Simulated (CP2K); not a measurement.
**BrCl (bromine chloride): B3LYP/6-31G(d) (spherical functions)**

What is the vertical electron affinity of BrCl (bromine chloride) at B3LYP/6-31G* (spherical functions)? 

Program for the calculation: CP2K 2026.2.

1 further run of the same task is left out (set aside as unsound or not needed).

**What was measured.**

NIST CCCBDB quotes, for the gas: dipole moment 0.52 D.

The runs below are set against these values where they give the same quantity.

### 1 Starting point

BrCl has 2 atoms, charge 0, and is taken as a singlet. SMILES: `ClBr`. The bond length is the measured one.

Bond lengths: Cl1–Br2 2.136 Å.

### 2 A single-point energy at B3LYP/6-31G(d) (spherical functions)

Input file qs.inp:

```
&global
   project_name qs
   run_type ENERGY
   print_level MEDIUM
&end

&force_eval
   method QUICKSTEP
   &dft
      basis_set_file_name ./6_31gs.basis
      potential_file_name POTENTIAL
      &qs
         method GAPW
         eps_default 1.0E-10
      &end
      # plane-wave cutoff in Ry
      &mgrid
         cutoff 280
         rel_cutoff 50
         ngrids 4
      &end
      # isolated system
      &poisson
         periodic NONE
         poisson_solver WAVELET
      &end
      # self-consistent field
      &scf
         scf_guess ATOMIC
         eps_scf 1.0E-07
         max_scf 150
         added_mos 10
         &diagonalization
            algorithm STANDARD
         &end
         &mixing
            method DIRECT_P_MIXING
            alpha 0.4
         &end
      &end
      &xc
         &xc_functional
            &hyb_gga_xc_b3lyp
            &end
         &end
         &hf
            fraction 0.2
            &screening
               eps_schwarz 1.0E-10
            &end
            &memory
               max_memory 1050
            &end
         &end
      &end
      # extra output
      &print
         &moments
            periodic F
            reference COM
            max_moment 1
         &end
         &mo ON
            energies T
            occupation_numbers T
            ndigits 6
            &each
               qs_scf 0
            &end
            add_last NUMERIC
         &end
         &lowdin ON
         &end
         &hirshfeld OFF
         &end
      &end
   &end
   # atoms, cell and kinds
   &subsys
      &cell
         abc 12.1 12.1 12.1
         periodic NONE
      &end
      &coord
         Cl     0.000000     0.000000     0.000000
         Br     0.000000     0.000000     2.136065
      &end
      &topology
         &center_coordinates
         &end
      &end
      &kind Cl
         basis_set 6-31Gs
         potential ALL
         lebedev_grid 194
         radial_grid 100
      &end
      &kind Br
         basis_set 6-31Gs
         potential ALL
         lebedev_grid 194
         radial_grid 100
      &end
   &end
&end
```

Command:

```bash
OMP_NUM_THREADS=1 cp2k.psmp qs.inp > qs.out
```

What it wrote:

```text
CP2K| version string:                                       CP2K version 2026.2
[...]
 GLOBAL| Method name                                                        CP2K
[...]
 GLOBAL| Run type                                                         ENERGY
[...]
 DFT| Spin restricted Kohn-Sham (RKS) calculation                            RKS
 DFT| Multiplicity                                                             1
[...]
 DFT| Charge                                                                   0
[...]
 FUNCTIONAL| HYB_GGA_XC_B3LYP:
[...]
 QS| Method:                                                                GAPW
[...]
 QS| Density cutoff [a.u.]:                                                140.0
[...]
 QS| Relative density cutoff [a.u.]:                                        25.0
[...]
                             - Atoms:                                          2
[...]
                             - Spherical basis functions:                     50
[...]
 Number of electrons:                                                         52
[...]
     1 P_Mix/Diag. 0.40E+00    5.1     0.57792845     -3034.1962032367 -3.03E+03
[...]
    13 DIIS/Diag.  0.12E-06    1.6     0.00000001     -3034.0405425245  4.55E-13
  *** SCF run converged in    13 steps ***
[...]
  Overlap energy of the core charge distribution:               0.00000006339031
  Self energy of the core charge distribution:               -889.97466624271090
  Core Hamiltonian energy:                                  -2340.37655612858043
  Hartree energy:                                              91.30886310618992
  Exchange-correlation energy:                                -11.33544442408468
  Hartree-Fock Exchange energy:                               -23.41894995488612
[...]
                     Mulliken Population Analysis
 #  Atom  Element  Kind  Atomic population                           Net charge
       1     Cl       1         17.050739                             -0.050739
       2     Br       2         34.949261                              0.050739
 # Total charge                             52.000000                  0.000000
[...]
  Dipole moment [Debye]
    X=  0.9118767E-10 Y=  0.9121263E-10 Z=  0.5430507E+00  Total=      0.5430507
 ENERGY| Total FORCE_EVAL ( QS ) energy [hartree]          -3034.040542524513057
[...]
```

Wall time 26 s (1 thread of Arm Neoverse V2, shared host); peak memory 0.86 GiB.

### 3 The doublet anion

Input file molecule.xyz:

```xyz
2

Cl     0.000000     0.000000     0.000000
Br     0.000000     0.000000     2.136065
```

Input file job.inp:

```
&GLOBAL
   PROJECT_NAME job
   RUN_TYPE ENERGY
   PRINT_LEVEL MEDIUM
&END GLOBAL

&FORCE_EVAL
   METHOD QS
   &DFT
      BASIS_SET_FILE_NAME ./6_31gs.basis
      POTENTIAL_FILE_NAME POTENTIAL
      CHARGE -1
      MULTIPLICITY 2
      UNRESTRICTED_KOHN_SHAM T
      &QS
         METHOD GAPW
         EPS_DEFAULT 1.0E-10
      &END QS
      &MGRID
         CUTOFF 280
         REL_CUTOFF 50
         NGRIDS 4
      &END MGRID
      &POISSON
         PERIODIC NONE
         POISSON_SOLVER WAVELET
      &END POISSON
      &SCF
         SCF_GUESS ATOMIC
         EPS_SCF 1.0E-07
         MAX_SCF 150
         ADDED_MOS 10
         &DIAGONALIZATION
            ALGORITHM STANDARD
         &END DIAGONALIZATION
         &MIXING
            METHOD DIRECT_P_MIXING
            ALPHA 0.4
         &END MIXING
      &END SCF
      &XC
         &XC_FUNCTIONAL
            &HYB_GGA_XC_B3LYP
            &END HYB_GGA_XC_B3LYP
         &END XC_FUNCTIONAL
         &HF
            FRACTION 0.2
            &SCREENING
               EPS_SCHWARZ 1.0E-10
            &END SCREENING
            &MEMORY
               MAX_MEMORY 1050
            &END MEMORY
         &END HF
      &END XC
      &PRINT
         &MOMENTS
            PERIODIC F
            REFERENCE COM
            MAX_MOMENT 1
         &END MOMENTS
         &MO ON
            ENERGIES T
            OCCUPATION_NUMBERS T
            NDIGITS 6
            &EACH
               QS_SCF 0
            &END EACH
            ADD_LAST NUMERIC
         &END MO
         &LOWDIN ON
         &END LOWDIN
         &HIRSHFELD OFF
         &END HIRSHFELD
      &END PRINT
   &END DFT
   &SUBSYS
      &CELL
         ABC 12.1 12.1 12.1
         PERIODIC NONE
      &END CELL
      &TOPOLOGY
         COORD_FILE_NAME molecule.xyz
         COORD_FILE_FORMAT XYZ
         &CENTER_COORDINATES
         &END CENTER_COORDINATES
      &END TOPOLOGY
      &KIND Cl
         BASIS_SET 6-31Gs
         POTENTIAL ALL
         LEBEDEV_GRID 194
         RADIAL_GRID 100
      &END KIND
      &KIND Br
         BASIS_SET 6-31Gs
         POTENTIAL ALL
         LEBEDEV_GRID 194
         RADIAL_GRID 100
      &END KIND
   &END SUBSYS
&END FORCE_EVAL
```

Command:

```bash
OMP_NUM_THREADS=1 cp2k.psmp job.inp > job.out
```

What it wrote:

```text
CP2K| version string:                                       CP2K version 2026.2
[...]
 GLOBAL| Method name                                                        CP2K
[...]
 GLOBAL| Run type                                                         ENERGY
[...]
 DFT| Spin unrestricted (spin-polarized) Kohn-Sham calculation               UKS
 DFT| Multiplicity                                                             2
[...]
 DFT| Charge                                                                  -1
[...]
 FUNCTIONAL| HYB_GGA_XC_B3LYP:
[...]
 QS| Method:                                                                GAPW
[...]
 QS| Density cutoff [a.u.]:                                                140.0
[...]
 QS| Relative density cutoff [a.u.]:                                        25.0
[...]
                             - Atoms:                                          2
[...]
                             - Spherical basis functions:                     50
[...]
 Number of electrons:                                                         27
[...]
     1 P_Mix/Diag. 0.40E+00    6.1     1.06847576     -3068.0387166049 -3.07E+03
[...]
    16 DIIS/Diag.  0.55E-07    2.7     0.00000004     -3034.0745701869 -1.82E-12
  *** SCF run converged in    16 steps ***
[...]
  Overlap energy of the core charge distribution:               0.00000006339031
  Self energy of the core charge distribution:               -889.97466624271090
  Core Hamiltonian energy:                                  -2339.99359371516766
  Hartree energy:                                              91.17212250789940
  Exchange-correlation energy:                                -11.59926320071045
  Hartree-Fock Exchange energy:                               -23.48242681069772
[...]
  Ideal and single determinant S**2 :                    0.750000       0.751421
[...]
                     Mulliken Population Analysis
 #  Atom  Element  Kind  Atomic population (alpha,beta) Net charge  Spin moment
       1     Cl       1         8.933916     8.526191    -0.460107     0.407725
       2     Br       2        18.066084    17.473809    -0.539893     0.592275
 # Total charge and spin       27.000000    26.000000    -1.000000     1.000000
[...]
  Dipole moment [Debye]
    X=  0.7562709E-10 Y=  0.7556394E-10 Z=  0.1375114E+01  Total=      1.3751139
 ENERGY| Total FORCE_EVAL ( QS ) energy [hartree]          -3034.074570186875007
[...]
```

Run time: 47 s. Hardware: 1 thread of Arm Neoverse V2, shared host; peak memory 1.1 GiB.

### 4 Outcome

Level: B3LYP/6-31G* (spherical functions).

| quantity | value |
| --- | --- |
| singlet BrCl: total energy | -3034.04054 Eh |
| singlet BrCl: dipole moment | 0.54 D |
| singlet BrCl: HOMO energy | -8.07 eV |
| singlet BrCl: LUMO energy | -3.67 eV |
| singlet BrCl: HOMO–LUMO gap | 4.40 eV |
| doublet anion: total energy | -3034.07457 Eh |
| doublet anion: HOMO energy (highest over α and β) | 1.79 eV |
| doublet anion: LUMO energy (lowest over α and β) | 4.31 eV |
| doublet anion: ⟨S²⟩ | 0.751 |
| vertical electron affinity (to the doublet anion) | 0.926 eV |

At fixed nuclei the extra electron is bound by 0.93 eV (21.4 kcal/mol). The basis has no diffuse functions, so the error can be as large as this value. At B3LYP/6-31G*: The measured dipole moment is 0.52 D (NIST CCCBDB); the computed value is 0.02 D (4 %) too high. The HOMO (doublet anion) lies at positive energy, 1.79 eV; only total energies tell whether the electron is bound.
